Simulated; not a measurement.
# AsAu3: which structure is lowest, part 2 of 4

2 trial structures of AsAu3 are relaxed, then compared.

DFT PBE, scalar-relativistic, plane waves, PAW.

### Step 3. The relaxation (candidate A)

Input file input.yaml:

```yaml
crystal:
  lattice:
    - [5.9589854558, 0.0, 0.0]
    - [-2.9794927279, 5.1606327855, 0.0]
    - [0.0, 0.0, 4.808907]
  atoms:
    - { symbol: As, position: [0.66666667, 0.33333333, 0.25] }
    - { symbol: As, position: [0.33333333, 0.66666667, 0.75] }
    - { symbol: Au, position: [0.333663, 0.1668315, 0.75] }
    - { symbol: Au, position: [0.8331685, 0.1668315, 0.75] }
    - { symbol: Au, position: [0.8331685, 0.666337, 0.75] }
    - { symbol: Au, position: [0.666337, 0.8331685, 0.25] }
    - { symbol: Au, position: [0.1668315, 0.8331685, 0.25] }
    - { symbol: Au, position: [0.1668315, 0.333663, 0.25] }
basis:
  ecutwfc: 420
kpoints:
  mp_grid: { grid: [6, 6, 8] }
hamiltonian:
  xc: pbe
scf:
  occupations: { method: gaussian, width: 0.1 }
output:
  forces: true
  stress: true
  eigenvalues: true
relax:
  adjacent_minimum: "off"
  f_tol: 0.01
  max_steps: 80
  cell: { stress_tol: 0.05 }
```

Run with:

```
> dft run input.yaml --threads 1 --pin off --max-ram 2560MiB --backend cpu --events-out ev --progress --plain --runs-dir out
```

Log:

```text
Warning: RAYON_NUM_THREADS=1 ignored (pool sized by the plan → 1); use --threads N
Engine: dft, x86_64-unknown-linux-gnu
Pseudopotentials: kind: paw
Pseudopotential: As, paw, valence charge 15, recommended cutoff 420 eV (normal), As.paw
Pseudopotential: Au, paw, valence charge 19, recommended cutoff 420 eV (normal), Au.paw
Functional definition: PBE
  parameter kappa = 0.804
  parameter beta = 0.06672455060314922
  exchange = pbe_x(kappa = kappa, mu = beta*pi^2/3)
  correlation = pbe_c(beta = beta)
Crystal: 8 atoms, lattice volume = 147.884 Å³
Basis set: ecut = 420 eV, 2873 PW (Γ), exchange–correlation on 80×80×72 points (8 copies of the dense FFT grid, shifted against one another)
Bands: 87, of which v1, the nominal top of the filled ones, is band 72 counted from 1 (71 counted from 0)
Symmetry: 24 space group operations
Space group: P63/mmc (ITA 194), of the structure as read, at distance tolerance 5.3e-5 Å
k-points: 35 of 288
Non-local potential: As, projectors of the file, l = 0: 2, l = 1: 2, l = 2: 3, l = 3: 1
Non-local potential: Au, projectors of the file, l = 0: 3, l = 1: 2, l = 2: 2, l = 3: 1
PAW form: soft (Blöchl's): semilocal exchange-correlation on the pseudo side does not see the compensation charge
PAW one-centre angular grid: As, 590 points (default); XC on 64 Gauss nodes
PAW one-centre angular grid: Au, 590 points (default); XC on 64 Gauss nodes
Initial density: superposition of atomic densities (neutral atoms: chi_scale 0, normalization atom), corrected by the library's trained network
Initial wavefunctions: pseudopotential atomic-orbital guess
Functional: x = pbe(κ = 0.804, μ = 0.2195149727645171), c = pbe(β = 0.06672455060314922)
SCF iter   1: F=—  HF=-88606.990541 eV  |F-HF|=—  |Δ(HF+E_count)|=         —  Δρ=2.40e-3  dr2=6.74e-3  ethr=1.77e-3  ⟨swp⟩=5.3  Hψ=9636  notcnv=0  defer=80
preconditioner: auto → Kerker (q_TF=auto, 2.716 Å⁻¹)  [metal: Δε(μ)=0.090 eV  Ē_g=9.347 eV  σ=0.100 eV  W_gap=0.42  n_scr=46 (ndim 8)  ℏωp=26.6 eV  f_vac=0.000  D(μ)=4.67/eV (n_scr^D=26)]
SCF iter   2: F=—  HF=-88606.995497 eV  |F-HF|=—  |Δ(HF+E_count)|=   4.96e-3  Δρ=1.40e-3  dr2=2.30e-3  ethr=4.68e-6  ⟨swp⟩=2.1  Hψ=4813  notcnv=0  defer=89
SCF iter   3: F=—  HF=-88606.995916 eV  |F-HF|=—  |Δ(HF+E_count)|=   4.18e-4  Δρ=1.97e-4  dr2=7.88e-5  ethr=1.60e-6  ⟨swp⟩=2.0  Hψ=4089  notcnv=0  defer=89
SCF iter   4: F=—  HF=-88606.995926 eV  |F-HF|=—  |Δ(HF+E_count)|=   1.00e-5  Δρ=6.87e-5  dr2=9.02e-6  ethr=5.47e-8  ⟨swp⟩=2.0  Hψ=4414  notcnv=0  defer=89
SCF iter   5: F=—  HF=-88606.995924 eV  |F-HF|=—  |Δ(HF+E_count)|=   1.59e-6  Δρ=2.88e-5  dr2=2.21e-6  ethr=6.27e-9  ⟨swp⟩=2.0  Hψ=4413  notcnv=0  defer=89
SCF iter   6: F=—  HF=-88606.995923 eV  |F-HF|=—  |Δ(HF+E_count)|=   6.12e-7  Δρ=1.36e-5  dr2=3.60e-7  ethr=1.54e-9  ⟨swp⟩=2.0  Hψ=4412  notcnv=0  defer=89
SCF iter   7: F=-88606.995923 eV  HF=-88606.995923 eV  |F-HF|=1.27e-9  |Δ(HF+E_count)|=   4.56e-8  Δρ=3.29e-6  dr2=1.52e-8  ethr=6.94e-11  ⟨swp⟩=8.9  Hψ=12771  notcnv=0
SCF 1 converged in 7 iterations: F = -88606.995923 eV  dr2 = 1.52e-8
relax step   1: F+E_penalty+E_count = -88606.99592347 eV  Δ(F+E_penalty+E_count) = +0.000e0 eV  max|allowed force component| = 3.963e-2 eV/Å  Δτ_max = 0.0000 Å  P = -0.798 GPa  Ω = 147.884 Å³  (7 SCF iters, dr2 threshold 1.00e-7 eV, accepted)
Crystal: 8 atoms, lattice volume = 145.073 Å³
Basis set: ecut = 420 eV, 2835 PW (Γ), exchange–correlation on 80×80×72 points (8 copies of the dense FFT grid, shifted against one another)
Initial density: handed on by an earlier stage of this run
Initial wavefunctions: those handed on with the density
iter 1 solved again at ethr=1.05e-5 eV; its pass at ethr=3.10e-3 eV (dr2=1.51e-2 eV) is discarded
SCF iter   1: F=—  HF=-88606.993008 eV  |F-HF|=—  |Δ(HF+E_count)|=         —  Δρ=2.03e-3  dr2=1.45e-2  ethr=1.05e-5  ⟨swp⟩=2.1  Hψ=14785  notcnv=0
preconditioner: auto → Kerker (q_TF=auto, 2.725 Å⁻¹)  [metal: Δε(μ)=0.106 eV  Ē_g=9.466 eV  σ=0.100 eV  W_gap=0.47  n_scr=46 (ndim 8)  ℏωp=26.9 eV  f_vac=0.000  D(μ)=4.68/eV (n_scr^D=26)]
SCF iter   2: F=—  HF=-88606.990486 eV  |F-HF|=—  |Δ(HF+E_count)|=   2.52e-3  Δρ=9.54e-4  dr2=3.45e-3  ethr=1.00e-5  ⟨swp⟩=1.0  Hψ=3045  notcnv=0
SCF iter   3: F=—  HF=-88606.989700 eV  |F-HF|=—  |Δ(HF+E_count)|=   7.86e-4  Δρ=2.89e-4  dr2=3.15e-4  ethr=2.40e-6  ⟨swp⟩=2.4  Hψ=4597  notcnv=0
SCF iter   4: F=—  HF=-88606.989629 eV  |F-HF|=—  |Δ(HF+E_count)|=   7.10e-5  Δρ=9.72e-5  dr2=1.93e-5  ethr=2.19e-7  ⟨swp⟩=2.0  Hψ=4693  notcnv=0
SCF iter   5: F=—  HF=-88606.989623 eV  |F-HF|=—  |Δ(HF+E_count)|=   5.72e-6  Δρ=4.32e-5  dr2=3.90e-6  ethr=1.34e-8  ⟨swp⟩=2.0  Hψ=4001  notcnv=0
SCF iter   6: F=-88606.989623 eV  HF=-88606.989623 eV  |F-HF|=2.37e-7  |Δ(HF+E_count)|=   4.21e-7  Δρ=1.46e-5  dr2=4.46e-7  ethr=5.56e-10  ⟨swp⟩=6.1  Hψ=12058  notcnv=0
SCF 2 converged in 6 iterations: F = -88606.989623 eV  dr2 = 4.46e-7
relax step   2: F+E_penalty+E_count = -88606.98962259 eV  Δ(F+E_penalty+E_count) = +6.301e-3 eV  max|allowed force component| = 6.134e-2 eV/Å  Δτ_max = 0.0084 Å  P = +1.614 GPa  Ω = 145.073 Å³  energy of the carried Pulay correction = +7.760e-4 eV  (6 SCF iters, dr2 threshold 8.00e-7 eV, rejected (line search))
Crystal: 8 atoms, lattice volume = 146.938 Å³
Basis set: ecut = 420 eV, 2837 PW (Γ), exchange–correlation on 80×80×72 points (8 copies of the dense FFT grid, shifted against one another)
iter 1 solved again at ethr=4.27e-6 eV; its pass at ethr=3.10e-3 eV (dr2=6.15e-3 eV) is discarded
SCF iter   1: F=—  HF=-88607.000639 eV  |F-HF|=—  |Δ(HF+E_count)|=         —  Δρ=1.34e-3  dr2=6.47e-3  ethr=4.27e-6  ⟨swp⟩=1.6  Hψ=12207  notcnv=0
preconditioner: auto → Kerker (q_TF=auto, 2.719 Å⁻¹)  [metal: Δε(μ)=0.093 eV  Ē_g=9.402 eV  σ=0.100 eV  W_gap=0.42  n_scr=46 (ndim 8)  ℏωp=26.7 eV  f_vac=0.000  D(μ)=4.67/eV (n_scr^D=26)]
SCF iter   2: F=—  HF=-88606.999494 eV  |F-HF|=—  |Δ(HF+E_count)|=   1.14e-3  Δρ=6.40e-4  dr2=1.60e-3  ethr=4.27e-6  ⟨swp⟩=1.0  Hψ=3045  notcnv=0
SCF iter   3: F=—  HF=-88606.999148 eV  |F-HF|=—  |Δ(HF+E_count)|=   3.46e-4  Δρ=1.90e-4  dr2=1.12e-4  ethr=1.11e-6  ⟨swp⟩=2.7  Hψ=4327  notcnv=0
SCF iter   4: F=—  HF=-88606.999133 eV  |F-HF|=—  |Δ(HF+E_count)|=   1.51e-5  Δρ=5.76e-5  dr2=7.26e-6  ethr=7.79e-8  ⟨swp⟩=2.0  Hψ=4723  notcnv=0
SCF iter   5: F=—  HF=-88606.999117 eV  |F-HF|=—  |Δ(HF+E_count)|=   1.62e-5  Δρ=2.65e-5  dr2=1.62e-6  ethr=5.04e-9  ⟨swp⟩=2.0  Hψ=4150  notcnv=0
SCF iter   6: F=—  HF=-88606.999117 eV  |F-HF|=—  |Δ(HF+E_count)|=   1.70e-7  Δρ=7.55e-6  dr2=1.37e-7  ethr=1.12e-9  ⟨swp⟩=2.2  Hψ=4228  notcnv=0
SCF iter   7: F=—  HF=-88606.999117 eV  |F-HF|=—  |Δ(HF+E_count)|=   1.73e-8  Δρ=1.78e-6  dr2=4.78e-9  ethr=9.54e-11  ⟨swp⟩=2.1  Hψ=4328  notcnv=0
SCF iter   8: F=—  HF=-88606.999117 eV  |F-HF|=—  |Δ(HF+E_count)|=  5.09e-10  Δρ=3.52e-7  dr2=1.23e-10  ethr=3.32e-12  ⟨swp⟩=2.0  Hψ=4308  notcnv=0
SCF iter   9: F=-88606.999117 eV  HF=-88606.999117 eV  |F-HF|=1.46e-11  |Δ(HF+E_count)|=  4.37e-11  Δρ=7.68e-8  dr2=7.44e-12  ethr=1.00e-12  ⟨swp⟩=3.9  Hψ=9294  notcnv=0
SCF 3 converged in 9 iterations: F = -88606.999117 eV  dr2 = 7.44e-12
relax step   3: F+E_penalty+E_count = -88606.99911651 eV  Δ(F+E_penalty+E_count) = -3.193e-3 eV  max|allowed force component| = 3.388e-3 eV/Å  Δτ_max = 0.0032 Å  P = -0.019 GPa  Ω = 146.938 Å³  energy of the carried Pulay correction = +2.595e-4 eV  (9 SCF iters, accepted)
Crystal: 8 atoms, lattice volume = 146.910 Å³
iter 1 solved again at ethr=4.04e-9 eV; its pass at ethr=3.10e-3 eV (dr2=5.82e-6 eV) is discarded
SCF iter   1: F=—  HF=-88606.999151 eV  |F-HF|=—  |Δ(HF+E_count)|=         —  Δρ=4.06e-5  dr2=3.22e-6  ethr=4.04e-9  ⟨swp⟩=2.3  Hψ=11356  notcnv=0
preconditioner: auto → Kerker (q_TF=auto, 2.719 Å⁻¹)  [metal: Δε(μ)=0.102 eV  Ē_g=9.390 eV  σ=0.100 eV  W_gap=0.46  n_scr=46 (ndim 8)  ℏωp=26.7 eV  f_vac=0.000  D(μ)=4.67/eV (n_scr^D=26)]
SCF iter   2: F=—  HF=-88606.999146 eV  |F-HF|=—  |Δ(HF+E_count)|=   4.68e-6  Δρ=2.27e-5  dr2=9.43e-7  ethr=2.23e-9  ⟨swp⟩=1.0  Hψ=3045  notcnv=0
SCF iter   3: F=—  HF=-88606.999146 eV  |F-HF|=—  |Δ(HF+E_count)|=   1.68e-7  Δρ=4.29e-6  dr2=5.98e-8  ethr=6.55e-10  ⟨swp⟩=2.1  Hψ=4573  notcnv=0
SCF iter   4: F=-88606.999146 eV  HF=-88606.999146 eV  |F-HF|=2.90e-9  |Δ(HF+E_count)|=   1.73e-8  Δρ=1.66e-6  dr2=5.42e-9  ethr=8.85e-12  ⟨swp⟩=4.6  Hψ=10487  notcnv=0
SCF 4 converged in 4 iterations: F = -88606.999146 eV  dr2 = 5.42e-9
relax step   4: F+E_penalty+E_count = -88606.99914605 eV  Δ(F+E_penalty+E_count) = -2.953e-5 eV  max|allowed force component| = 1.889e-4 eV/Å  Δτ_max = 0.0003 Å  P = +0.007 GPa  Ω = 146.910 Å³  energy of the carried Pulay correction = +2.674e-4 eV  (4 SCF iters, dr2 threshold 1.27e-8 eV, accepted)
Initial wavefunctions: pseudopotential atomic-orbital guess (no wavefunctions were taken with the density)
iter 1 solved again at ethr=3.97e-9 eV; its pass at ethr=3.10e-3 eV (dr2=5.72e-6 eV) is discarded
SCF iter   1: F=—  HF=-88606.998881 eV  |F-HF|=—  |Δ(HF+E_count)|=         —  Δρ=1.40e-5  dr2=5.48e-8  ethr=3.97e-9  ⟨swp⟩=4.1  Hψ=19528  notcnv=0
SCF iter   2: F=—  HF=-88606.998877 eV  |F-HF|=—  |Δ(HF+E_count)|=   3.64e-6  Δρ=7.34e-6  dr2=1.58e-8  ethr=3.81e-11  ⟨swp⟩=2.1  Hψ=5018  notcnv=0
SCF iter   3: F=—  HF=-88606.998877 eV  |F-HF|=—  |Δ(HF+E_count)|=   9.43e-9  Δρ=1.34e-6  dr2=1.45e-9  ethr=1.10e-11  ⟨swp⟩=2.6  Hψ=5518  notcnv=0
SCF iter   4: F=—  HF=-88606.998877 eV  |F-HF|=—  |Δ(HF+E_count)|=  1.60e-10  Δρ=3.18e-7  dr2=2.71e-10  ethr=1.01e-12  ⟨swp⟩=2.1  Hψ=4664  notcnv=0
SCF iter   5: F=—  HF=-88606.998877 eV  |F-HF|=—  |Δ(HF+E_count)|=  1.46e-11  Δρ=1.84e-7  dr2=9.30e-11  ethr=1.00e-12  ⟨swp⟩=5.1  Hψ=9945  notcnv=0
SCF iter   6: F=-88606.998877 eV  HF=-88606.998877 eV  |F-HF|=1.46e-11  |Δ(HF+E_count)|=  2.91e-11  Δρ=3.95e-8  dr2=3.51e-12  ethr=1.00e-12  ⟨swp⟩=3.6  Hψ=8055  notcnv=0
SCF 5 converged in 6 iterations: F = -88606.998877 eV  dr2 = 3.51e-12
relax step   5: F+E_penalty+E_count = -88606.99887716 eV  Δ(F+E_penalty+E_count) = +2.689e-4 eV  max|allowed force component| = 2.021e-4 eV/Å  Δτ_max = 0.0000 Å  P = +0.008 GPa  Ω = 146.910 Å³  stress off target by 3.05e-2 GPa  SCF on the basis re-selected at this cell (its energy is not comparable with the rows above)  (6 SCF iters)
basis re-selected at this cell: Δ(F+E_penalty+E_count) = +2.689e-4 eV, ΔP = +0.001 GPa vs the last step (what re-selecting the basis moved, of the pressure what is left beyond the Pulay correction that the steps carried, after the strain that the cell walked since its last selection, with what the two solves' SCF thresholds leave and, on support functions, any second-order correction that the steps lacked; it is no measure of the basis error at this ecutwfc). This SCF's stress stands 3.05e-2 GPa from its target on what of the cell is left free (relax.cell.stress_tol is 5.00e-2 GPa) and its largest allowed force component is 2.02e-4 eV/Å (relax.f_tol is 1.00e-2 eV/Å): within both
SCF converged after 6 iterations
Free energy (F): -88606.998877 eV
Harris-Foulkes:  -88606.998877 eV  (|F-HF|=1.46e-11)
Internal energy: -88606.975507 eV  (E = F + TS)
E sigma→0 (E₀):  -88606.987192 eV
Entropy (-TS):   -0.023370 eV (-2.921 meV/atom)
Fermi energy:    17.387494 eV
--- Per-component energies (eV) ---
  E_band       = -1862.828281
  E_kinetic    = 3828.985504
  E_local      = -13888.847350  (includes V_loc(G=0)·N_el)
  E_nonlocal   = -896.141117
  E_hartree    = 6301.722208
  E_xc         = -1524.445707
  E_vxc        = -1806.892385  (∫ρ·V_xc dr)
  E_paw        = -61909.115166  (= ΣΔE_a)
  E_vpaw       = -1703.385961  (= ΣTr[D̂ρ^β])
  E_aug_tail   = 0.008493  (compensation charges beyond the density's cutoff)
  E_ewald      = -20519.142372
  E_smearing   = -0.023370  (= −TS)
  E_closure    = -0.000000  (closes the sum)
  Σ components = -88606.998877   (vs F -88606.998877, Δ=0.00e0)
--- Forces (eV/Å), atoms counted from 1 ---
  atom   1  As    -0.00000000     0.00000000     0.00000000
  atom   2  As     0.00000000     0.00000000     0.00000000
  atom   3  Au     0.00017502     0.00010105     0.00000000
  atom   4  Au    -0.00017502     0.00010105     0.00000000
  atom   5  Au    -0.00000000    -0.00020210     0.00000000
  atom   6  Au    -0.00017502    -0.00010105     0.00000000
  atom   7  Au     0.00017502    -0.00010105     0.00000000
  atom   8  Au    -0.00000000     0.00020210     0.00000000
  max |Σ_I F_I| component: 2.30e-18 eV/Å
--- Stress (GPa, compression-positive) ---
        0.026573       0.000000       0.000000
        0.000000       0.026573       0.000000
        0.000000       0.000000      -0.030460
  P = ⅓ Tr σ = 0.0076 GPa (0.076 kbar)
--- Band table (eV; the first three rows and the last of 35) ---
  k-point 0: bands = ["-87.9591", "-87.9540", "-87.9540", "-87.9534", "-87.9512", "-87.9512", "-39.4838", "-39.4647", "-39.4450", "-39.4450", "-39.4405", "-39.4380", "-39.4380", "-39.4296", "-39.4296", "-39.4049", "-39.3892", "-39.3892", "-39.3704", "-39.3639", "-39.3494", "-39.3494", "-39.3477", "-39.3477", "-18.9472", "-18.9469", "-18.9431", "-18.9431", "-18.9425", "-18.9425", "-18.9314", "-18.9314", "-18.9312", "-18.9312", "4.9404", "6.1815", "10.9841", "11.0323", "11.2227", "11.2227", "11.2289", "11.6630", "11.6630", "12.2401", "12.2401", "12.3505", "12.3505", "12.4517", "12.6549", "12.8012", "13.0430", "13.0430", "13.1980", "13.1980", "13.9739", "13.9739", "14.0491", "14.0690", "14.1078", "14.1078", "14.3467", "14.3839", "14.3839", "14.4628", "14.4628", "15.2369", "15.3774", "15.4413", "16.0501", "16.0501", "16.4982", "16.4982", "17.5412", "18.3378", "18.4884", "19.2452", "19.2452", "22.0920", "22.2732", "22.2732", "23.0795", "23.0795", "24.2173", "24.9618", "24.9618", "25.4809", "25.4809"]
  k-point 1: bands = ["-87.9589", "-87.9539", "-87.9539", "-87.9536", "-87.9513", "-87.9513", "-39.4814", "-39.4647", "-39.4543", "-39.4543", "-39.4395", "-39.4341", "-39.4341", "-39.4261", "-39.4261", "-39.4034", "-39.3870", "-39.3870", "-39.3739", "-39.3654", "-39.3495", "-39.3495", "-39.3478", "-39.3478", "-18.9471", "-18.9469", "-18.9431", "-18.9431", "-18.9425", "-18.9425", "-18.9314", "-18.9314", "-18.9312", "-18.9312", "5.0139", "6.1636", "10.7824", "11.1159", "11.2032", "11.2557", "11.2557", "11.7016", "11.7016", "12.1562", "12.1615", "12.1615", "12.2727", "12.2727", "12.8760", "13.2000", "13.2000", "13.3114", "13.3430", "13.3430", "13.6090", "13.9653", "13.9653", "14.0234", "14.0234", "14.0796", "14.3142", "14.3477", "14.3477", "14.4929", "14.4929", "15.1690", "15.3210", "15.4354", "15.9338", "15.9338", "16.4747", "16.4747", "17.0138", "18.2667", "19.2821", "19.2821", "19.8872", "21.2714", "21.2714", "21.3428", "24.1631", "24.1631", "24.2208", "24.2208", "24.8658", "26.5940", "26.5940"]
  k-point 2: bands = ["-87.9583", "-87.9543", "-87.9536", "-87.9536", "-87.9516", "-87.9516", "-39.4755", "-39.4645", "-39.4621", "-39.4621", "-39.4440", "-39.4440", "-39.4358", "-39.4109", "-39.4109", "-39.3989", "-39.3838", "-39.3838", "-39.3838", "-39.3699", "-39.3498", "-39.3498", "-39.3483", "-39.3483", "-18.9471", "-18.9469", "-18.9430", "-18.9430", "-18.9426", "-18.9426", "-18.9313", "-18.9313", "-18.9312", "-18.9312", "5.2170", "6.1039", "10.4043", "10.8809", "11.3349", "11.3349", "11.5564", "11.7686", "11.7686", "11.9510", "11.9510", "12.0949", "12.3424", "12.3424", "12.9615", "13.0951", "13.2429", "13.2429", "13.7635", "13.8100", "13.8100", "13.9061", "13.9061", "13.9559", "13.9559", "14.2417", "14.3336", "14.3336", "14.4889", "14.4889", "14.5596", "14.8469", "15.3121", "15.4184", "15.6169", "15.6169", "15.7699", "16.3470", "16.3470", "19.3318", "19.3318", "19.4735", "20.2986", "20.2986", "20.3706", "21.3528", "23.6705", "23.6705", "25.1832", "25.1832", "25.7342", "27.8550", "28.0661"]
  k-point 34: bands = ["-87.9545", "-87.9545", "-87.9544", "-87.9544", "-87.9526", "-87.9526", "-39.4575", "-39.4575", "-39.4519", "-39.4519", "-39.4407", "-39.4407", "-39.4080", "-39.4080", "-39.4000", "-39.4000", "-39.3894", "-39.3894", "-39.3835", "-39.3835", "-39.3750", "-39.3750", "-39.3577", "-39.3577", "-18.9469", "-18.9469", "-18.9429", "-18.9429", "-18.9429", "-18.9429", "-18.9311", "-18.9311", "-18.9311", "-18.9311", "6.0964", "6.0964", "10.3534", "10.3534", "11.2085", "11.2085", "11.7690", "11.7690", "12.0633", "12.0633", "12.1514", "12.1514", "12.2938", "12.2938", "12.4852", "12.4852", "12.9210", "12.9210", "13.4072", "13.4072", "13.4344", "13.4344", "13.8167", "13.8167", "13.9338", "13.9338", "14.1355", "14.1355", "14.4679", "14.4679", "14.7752", "14.7752", "15.0435", "15.0435", "15.0541", "15.0541", "17.5467", "17.5467", "17.7965", "17.7965", "19.4792", "19.4792", "21.9543", "21.9543", "23.1929", "23.1929", "23.4046", "23.4046", "24.4311", "24.4311", "26.5036", "26.5036", "26.6368"]
--- Relaxed structure (4 steps of the walk, 3 accepted, 1 SCFs on fresh bases) ---
  F+E_penalty+E_count = -88606.99887716 eV   max|allowed force component| = 2.021e-4 eV/Å   (the final SCF, on the basis selected at the relaxed cell)
  cell:  # Å, volume = 146.9095 Å³
    - [5.948772391876837, 0.0, 0.0]
    - [-2.9743861959384184, 5.1517880126968585, 0.0]
    - [0.0, 0.0, 4.793630515992093]
  atoms:
    - { symbol: As, position: [0.6666666666666667, 0.33333333333333337, 0.24999999999999997] }
    - { symbol: As, position: [0.33333333333333337, 0.6666666666666667, 0.7499999999999999] }
    - { symbol: Au, position: [0.33297811722286275, 0.1664890586114314, 0.7499999999999999] }
    - { symbol: Au, position: [0.8335109413885685, 0.1664890586114314, 0.7499999999999999] }
    - { symbol: Au, position: [0.8335109413885686, 0.6670218827771371, 0.7499999999999999] }
    - { symbol: Au, position: [0.6670218827771373, 0.8335109413885686, 0.24999999999999997] }
    - { symbol: Au, position: [0.16648905861143143, 0.8335109413885686, 0.24999999999999997] }
    - { symbol: Au, position: [0.1664890586114314, 0.3329781172228628, 0.24999999999999997] }
```

It took 40 s on 1 thread of AMD EPYC 9B45 (Zen 5), shared host; peak memory 0.67 GiB.

Step by step:

| step | E - E(step 1) (eV/cell) | largest force component (eV/Å) | pressure (GPa) | volume (Å³) |
| --- | --- | --- | --- | --- |
| 1 | 0.0000 | 0.0396 | -0.80 | 147.88 |
| 2 | 0.0063 | 0.0613 | 1.61 | 145.07 |
| 3 | -0.0032 | 0.0034 | -0.02 | 146.94 |
| 4 | -0.0032 | 0.0002 | 0.01 | 146.91 |
| 5 | -0.0030 | 0.0002 | 0.01 | 146.91 |

Step 1 is the start. Step 5 repeats the geometry before it on a plane-wave basis chosen anew for that cell, so its energy need not be comparable with the rows above. Step 2 was tried and not accepted.

|  | before | after | change |
| --- | --- | --- | --- |
| a (Å) | 5.959 | 5.949 | -0.2 % |
| b (Å) | 5.959 | 5.949 | -0.2 % |
| c (Å) | 4.809 | 4.794 | -0.3 % |
| volume (Å³/atom) | 18.49 | 18.36 | -0.7 % |
| shortest distance (Å) | 2.955 | 2.947 | -0.3 % |
| space group (0.01 Å) | P6_3/mmc | P6_3/mmc | same |

Forces and stress were held to the start's 24 operations: a distortion of lower symmetry was not tested.

(Continued in part 3 of 4.)
